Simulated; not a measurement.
# InH₃+ (doublet): B2PLYP, RPA-PBE over a scan of the angle H3–In1–H4, def2-SVP, part 2 of 2

Gaussian basis; def2-SVP, all electrons in the functionals, frozen cores in the correlation of double hybrids and RPA. Earlier steps stand in the parts before.

## 12. RPA-PBE, 101.6°

in.yaml

```yaml
crystal:
  periodic: [false, false, false]
  atoms:
    - {symbol: In, position_ang: [0.000000, -0.002084, 0.000072]}
    - {symbol: H, position_ang: [0.000000, 2.349755, -0.068916]}
    - {symbol: H, position_ang: [0.000000, -1.093413, -1.262039]}
    - {symbol: H, position_ang: [0.000000, -1.018899, 1.322793]}
basis:
  gaussian: {orbitals: def2-SVP}
total_charge: 1
magnetization: {spin_polarized: true, initial_magnetization: 1}
hamiltonian: {xc: {name: PBE}}
correlation: {method: rpa, electrons: outside_noble_gas}
```

On the command line:

```sh
dft run in.yaml --threads 1 --pin off --events-out ev --progress --plain --max-ram 2393MiB
```

The log of the run:

```text
Functional definition: PBE
  name "PBE"
  cite "Perdew, Burke & Ernzerhof, Phys. Rev. Lett. 77, 3865 (1996) doi:10.1103/PhysRevLett.77.3865"
  parent pbe
  parameter kappa = 0.804
  parameter beta = 0.06672455060314922
  exchange = pbe_x(kappa = kappa, mu = beta*pi^2/3)
  correlation = pbe_c(beta = beta)
492 factors; integrals over basis functions are off by at most 6.8e-4 eV
mean field evaluation 1: about -5207.7498 eV, gradient 1.4e1 eV
mean field evaluation 2: about -5207.7443 eV, gradient 1.4e1 eV
mean field evaluation 4: about -5209.9307 eV, gradient 3.5e0 eV
mean field evaluation 8: about -5210.1283 eV, gradient 9.6e-2 eV
mean field evaluation 16: about -5210.1285 eV, gradient 1.2e-4 eV
mean field evaluation 32: about -5210.1277 eV, gradient 2.1e-1 eV
mean field evaluation 64: about -5196.9222 eV, gradient 1.4e1 eV
mean field -5210.12846206 eV, -191.4686894289 hartree, gradient 7.6e-6 eV, S^2 0.752325; 4 other end points of the search recorded, 0 dependent functions left out
9 core orbitals not correlated: weight in the atoms' cores, before any rotation towards them, 0.991 or more for the frozen orbitals, at most 0.006 for the correlated occupied ones
reference -5183.91085188 eV, -190.5052100257 hartree; 3, 2 occupied and 29, 30 virtual orbitals, 492 factors
Total energy: -5187.92011291 eV, -190.6525476509 hartree
```

It took 3.6 s on 1 thread of Arm Neoverse V2, shared host.

From the report: ⟨S²⟩ of the determinant 0.752 (pure doublet: 0.75).

## 13. RPA-PBE, 123.1°

in.yaml

```yaml
crystal:
  periodic: [false, false, false]
  atoms:
    - {symbol: In, position_ang: [0.000000, -0.006525, 0.000200]}
    - {symbol: H, position_ang: [0.000000, 2.345314, -0.068788]}
    - {symbol: H, position_ang: [0.000000, -0.843287, -1.443321]}
    - {symbol: H, position_ang: [0.000000, -0.758775, 1.489368]}
basis:
  gaussian: {orbitals: def2-SVP}
total_charge: 1
magnetization: {spin_polarized: true, initial_magnetization: 1}
hamiltonian: {xc: {name: PBE}}
correlation: {method: rpa, electrons: outside_noble_gas}
```

Launched as before.

The log of the run:

```text
Functional definition: PBE
  name "PBE"
  cite "Perdew, Burke & Ernzerhof, Phys. Rev. Lett. 77, 3865 (1996) doi:10.1103/PhysRevLett.77.3865"
  parent pbe
  parameter kappa = 0.804
  parameter beta = 0.06672455060314922
  exchange = pbe_x(kappa = kappa, mu = beta*pi^2/3)
  correlation = pbe_c(beta = beta)
492 factors; integrals over basis functions are off by at most 6.8e-4 eV
mean field evaluation 1: about -5209.1595 eV, gradient 1.2e1 eV
mean field evaluation 2: about -5209.1549 eV, gradient 1.2e1 eV
mean field evaluation 4: about -5210.5404 eV, gradient 4.3e0 eV
mean field evaluation 8: about -5210.8418 eV, gradient 1.4e-1 eV
mean field evaluation 16: about -5210.8421 eV, gradient 7.1e-6 eV
mean field evaluation 32: about -5210.8421 eV, gradient 1.4e-6 eV
mean field -5210.84208685 eV, -191.4949146560 hartree, gradient 7.1e-6 eV, S^2 0.751798; 2 other end points of the search recorded, 0 dependent functions left out
9 core orbitals not correlated: weight in the atoms' cores, before any rotation towards them, 0.993 or more for the frozen orbitals, at most 0.005 for the correlated occupied ones
reference -5184.73815161 eV, -190.5356127298 hartree; 3, 2 occupied and 29, 30 virtual orbitals, 492 factors
Total energy: -5188.57282682 eV, -190.6765344445 hartree
```

Run time: 2.3 s. Hardware: 1 thread of Arm Neoverse V2, shared host.

From the report: ⟨S²⟩ of the determinant 0.752 (pure doublet: 0.75).

## 14. RPA-PBE, 138.2°

in.yaml

```yaml
crystal:
  periodic: [false, false, false]
  atoms:
    - {symbol: In, position_ang: [0.000000, -0.009938, 0.000298]}
    - {symbol: H, position_ang: [0.000000, 2.341901, -0.068690]}
    - {symbol: H, position_ang: [0.000000, -0.649780, -1.540651]}
    - {symbol: H, position_ang: [0.000000, -0.560003, 1.575396]}
basis:
  gaussian: {orbitals: def2-SVP}
total_charge: 1
magnetization: {spin_polarized: true, initial_magnetization: 1}
hamiltonian: {xc: {name: PBE}}
correlation: {method: rpa, electrons: outside_noble_gas}
```

Launched as before.

The log of the run:

```text
Functional definition: PBE
  name "PBE"
  cite "Perdew, Burke & Ernzerhof, Phys. Rev. Lett. 77, 3865 (1996) doi:10.1103/PhysRevLett.77.3865"
  parent pbe
  parameter kappa = 0.804
  parameter beta = 0.06672455060314922
  exchange = pbe_x(kappa = kappa, mu = beta*pi^2/3)
  correlation = pbe_c(beta = beta)
492 factors; integrals over basis functions are off by at most 6.8e-4 eV
mean field evaluation 1: about -5209.8622 eV, gradient 1.1e1 eV
mean field evaluation 2: about -5209.8547 eV, gradient 1.1e1 eV
mean field evaluation 4: about -5211.1773 eV, gradient 1.6e0 eV
mean field evaluation 8: about -5211.2007 eV, gradient 7.7e-2 eV
mean field evaluation 16: about -5211.2008 eV, gradient 1.1e-5 eV
mean field -5211.20075717 eV, -191.5080955473 hartree, gradient 2.3e-6 eV, S^2 0.751503; 1 other end points of the search recorded, 0 dependent functions left out
9 core orbitals not correlated: weight in the atoms' cores, before any rotation towards them, 0.994 or more for the frozen orbitals, at most 0.005 for the correlated occupied ones
reference -5185.14827280 eV, -190.5506844056 hartree; 3, 2 occupied and 29, 30 virtual orbitals, 492 factors
Total energy: -5188.90663108 eV, -190.6888015248 hartree
```

It took 1.3 s on 1 thread of Arm Neoverse V2, shared host.

From the report: ⟨S²⟩ of the determinant 0.752 (pure doublet: 0.75).

## 15. RPA-PBE, 159.8°

in.yaml

```yaml
crystal:
  periodic: [false, false, false]
  atoms:
    - {symbol: In, position_ang: [0.000000, -0.015113, 0.000447]}
    - {symbol: H, position_ang: [0.000000, 2.336726, -0.068541]}
    - {symbol: H, position_ang: [0.000000, -0.354876, -1.633102]}
    - {symbol: H, position_ang: [0.000000, -0.260291, 1.650717]}
basis:
  gaussian: {orbitals: def2-SVP}
total_charge: 1
magnetization: {spin_polarized: true, initial_magnetization: 1}
hamiltonian: {xc: {name: PBE}}
correlation: {method: rpa, electrons: outside_noble_gas}
```

Launched as before.

The log of the run:

```text
Functional definition: PBE
  name "PBE"
  cite "Perdew, Burke & Ernzerhof, Phys. Rev. Lett. 77, 3865 (1996) doi:10.1103/PhysRevLett.77.3865"
  parent pbe
  parameter kappa = 0.804
  parameter beta = 0.06672455060314922
  exchange = pbe_x(kappa = kappa, mu = beta*pi^2/3)
  correlation = pbe_c(beta = beta)
492 factors; integrals over basis functions are off by at most 6.8e-4 eV
mean field evaluation 1: about -5210.4588 eV, gradient 1.0e1 eV
mean field evaluation 2: about -5210.4537 eV, gradient 1.0e1 eV
mean field evaluation 4: about -5211.5026 eV, gradient 1.4e0 eV
mean field evaluation 8: about -5211.5154 eV, gradient 1.9e-2 eV
mean field evaluation 16: about -5211.5154 eV, gradient 4.7e-7 eV
mean field -5211.51540481 eV, -191.5196586347 hartree, gradient 4.7e-7 eV, S^2 0.751195; 1 other end points of the search recorded, 0 dependent functions left out
9 core orbitals not correlated: weight in the atoms' cores, before any rotation towards them, 0.987 or more for the frozen orbitals, at most 0.007 for the correlated occupied ones
reference -5185.50410505 eV, -190.5637609995 hartree; 3, 2 occupied and 29, 30 virtual orbitals, 492 factors
Total energy: -5189.20009054 eV, -190.6995859614 hartree
```

Wall time 1.2 s (1 thread of Arm Neoverse V2, shared host).

From the report: ⟨S²⟩ of the determinant 0.751 (pure doublet: 0.75).

## 16. RPA-PBE, 174.7°

in.yaml

```yaml
crystal:
  periodic: [false, false, false]
  atoms:
    - {symbol: In, position_ang: [0.000000, -0.018790, 0.000553]}
    - {symbol: H, position_ang: [0.000000, 2.333049, -0.068435]}
    - {symbol: H, position_ang: [0.000000, -0.144290, -1.663229]}
    - {symbol: H, position_ang: [0.000000, -0.048336, 1.668675]}
basis:
  gaussian: {orbitals: def2-SVP}
total_charge: 1
magnetization: {spin_polarized: true, initial_magnetization: 1}
hamiltonian: {xc: {name: PBE}}
correlation: {method: rpa, electrons: outside_noble_gas}
```

Launched as before.

The log of the run:

```text
Functional definition: PBE
  name "PBE"
  cite "Perdew, Burke & Ernzerhof, Phys. Rev. Lett. 77, 3865 (1996) doi:10.1103/PhysRevLett.77.3865"
  parent pbe
  parameter kappa = 0.804
  parameter beta = 0.06672455060314922
  exchange = pbe_x(kappa = kappa, mu = beta*pi^2/3)
  correlation = pbe_c(beta = beta)
492 factors; integrals over basis functions are off by at most 6.8e-4 eV
mean field evaluation 1: about -5210.5745 eV, gradient 1.0e1 eV
mean field evaluation 2: about -5210.5688 eV, gradient 1.0e1 eV
mean field evaluation 4: about -5211.5728 eV, gradient 1.3e0 eV
mean field evaluation 8: about -5211.5808 eV, gradient 1.1e-2 eV
mean field evaluation 16: about -5211.5808 eV, gradient 3.7e-7 eV
mean field -5211.58084998 eV, -191.5220637005 hartree, gradient 3.8e-7 eV, S^2 0.751086; 0 other end points of the search recorded, 0 dependent functions left out
9 core orbitals not correlated: weight in the atoms' cores, before any rotation towards them, 0.986 or more for the frozen orbitals, at most 0.008 for the correlated occupied ones
reference -5185.57961373 eV, -190.5665358926 hartree; 3, 2 occupied and 29, 30 virtual orbitals, 492 factors
Total energy: -5189.26132072 eV, -190.7018361287 hartree
```

It took 1.1 s on 1 thread of Arm Neoverse V2, shared host.

From the report: ⟨S²⟩ of the determinant 0.751 (pure doublet: 0.75).

## 17. RPA-PBE, 180.0°

in.yaml

```yaml
crystal:
  periodic: [false, false, false]
  atoms:
    - {symbol: In, position_ang: [0.000000, -0.020116, 0.000591]}
    - {symbol: H, position_ang: [0.000000, 2.331723, -0.068397]}
    - {symbol: H, position_ang: [0.000000, -0.068144, -1.667226]}
    - {symbol: H, position_ang: [0.000000, 0.027908, 1.668283]}
basis:
  gaussian: {orbitals: def2-SVP}
total_charge: 1
magnetization: {spin_polarized: true, initial_magnetization: 1}
hamiltonian: {xc: {name: PBE}}
correlation: {method: rpa, electrons: outside_noble_gas}
```

The command is unchanged.

The log of the run:

```text
Functional definition: PBE
  name "PBE"
  cite "Perdew, Burke & Ernzerhof, Phys. Rev. Lett. 77, 3865 (1996) doi:10.1103/PhysRevLett.77.3865"
  parent pbe
  parameter kappa = 0.804
  parameter beta = 0.06672455060314922
  exchange = pbe_x(kappa = kappa, mu = beta*pi^2/3)
  correlation = pbe_c(beta = beta)
492 factors; integrals over basis functions are off by at most 6.8e-4 eV
mean field evaluation 1: about -5210.5559 eV, gradient 1.0e1 eV
mean field evaluation 2: about -5210.5502 eV, gradient 1.0e1 eV
mean field evaluation 4: about -5211.5635 eV, gradient 1.3e0 eV
mean field evaluation 8: about -5211.5720 eV, gradient 6.0e-3 eV
mean field evaluation 16: about -5211.5720 eV, gradient 5.1e-6 eV
mean field -5211.57203979 eV, -191.5217399319 hartree, gradient 5.1e-6 eV, S^2 0.751078; 0 other end points of the search recorded, 0 dependent functions left out
9 core orbitals not correlated: weight in the atoms' cores, before any rotation towards them, 0.986 or more for the frozen orbitals, at most 0.008 for the correlated occupied ones
reference -5185.57043097 eV, -190.5661984324 hartree; 3, 2 occupied and 29, 30 virtual orbitals, 492 factors
Total energy: -5189.25191745 eV, -190.7014905649 hartree
```

It took 1.1 s on 1 thread of Arm Neoverse V2, shared host.

From the report: ⟨S²⟩ of the determinant 0.751 (pure doublet: 0.75).

From 174.7°: +0.9 kJ/mol.

## 18. Against the wave-function levels

The yardstick is full CI for this spin, exact in this basis with these frozen cores. It comes from earlier runs at the same points. Energies in kJ/mol, counted from 174.7°; blanks weren't run or aren't comparable.

| level | 67.2° | 92.0° | 101.6° | 123.1° | 138.2° | 159.8° | 174.7° | 180.0° |
| --- | --- | --- | --- | --- | --- | --- | --- | --- |
| FCI | 180.9 | 179.0 | 139.3 | 70.6 | 36.1 | 6.2 | 0.0 | 0.8 |
| B2PLYP | 189.6 | 187.9 | 145.3 | 73.5 | 37.7 | 6.5 | 0.0 | 0.9 |
| RPA-PBE | 176.7 | 155.4 | 129.4 | 66.4 | 34.2 | 5.9 | 0.0 | 0.9 |

Largest miss and mean time a point (FCI took 6.3 s a point; shared hosts):

| level | largest miss (kJ/mol) | where | time a point |
| --- | --- | --- | --- |
| B2PLYP | +8.9 | 92.0° | 1.8 s |
| RPA-PBE | -23.7 | 92.0° | 2.2 s |

## 19. Results

This closing draws on all 2 parts.

| quantity | value |
| --- | --- |
| span of the FCI curve | 180.9 kJ/mol |
| largest miss, B2PLYP | +8.9 kJ/mol (92.0°) |
| largest miss, RPA-PBE | -23.7 kJ/mol (92.0°) |

What this shows: Of the functionals, B2PLYP keep the smallest largest miss at the points compared (at most 8.9 kJ/mol) and RPA-PBE strays most (23.7 kJ/mol, at 92.0°). Functionals and the yardstick converge differently with the basis, so part of each miss in def2-SVP is the basis.
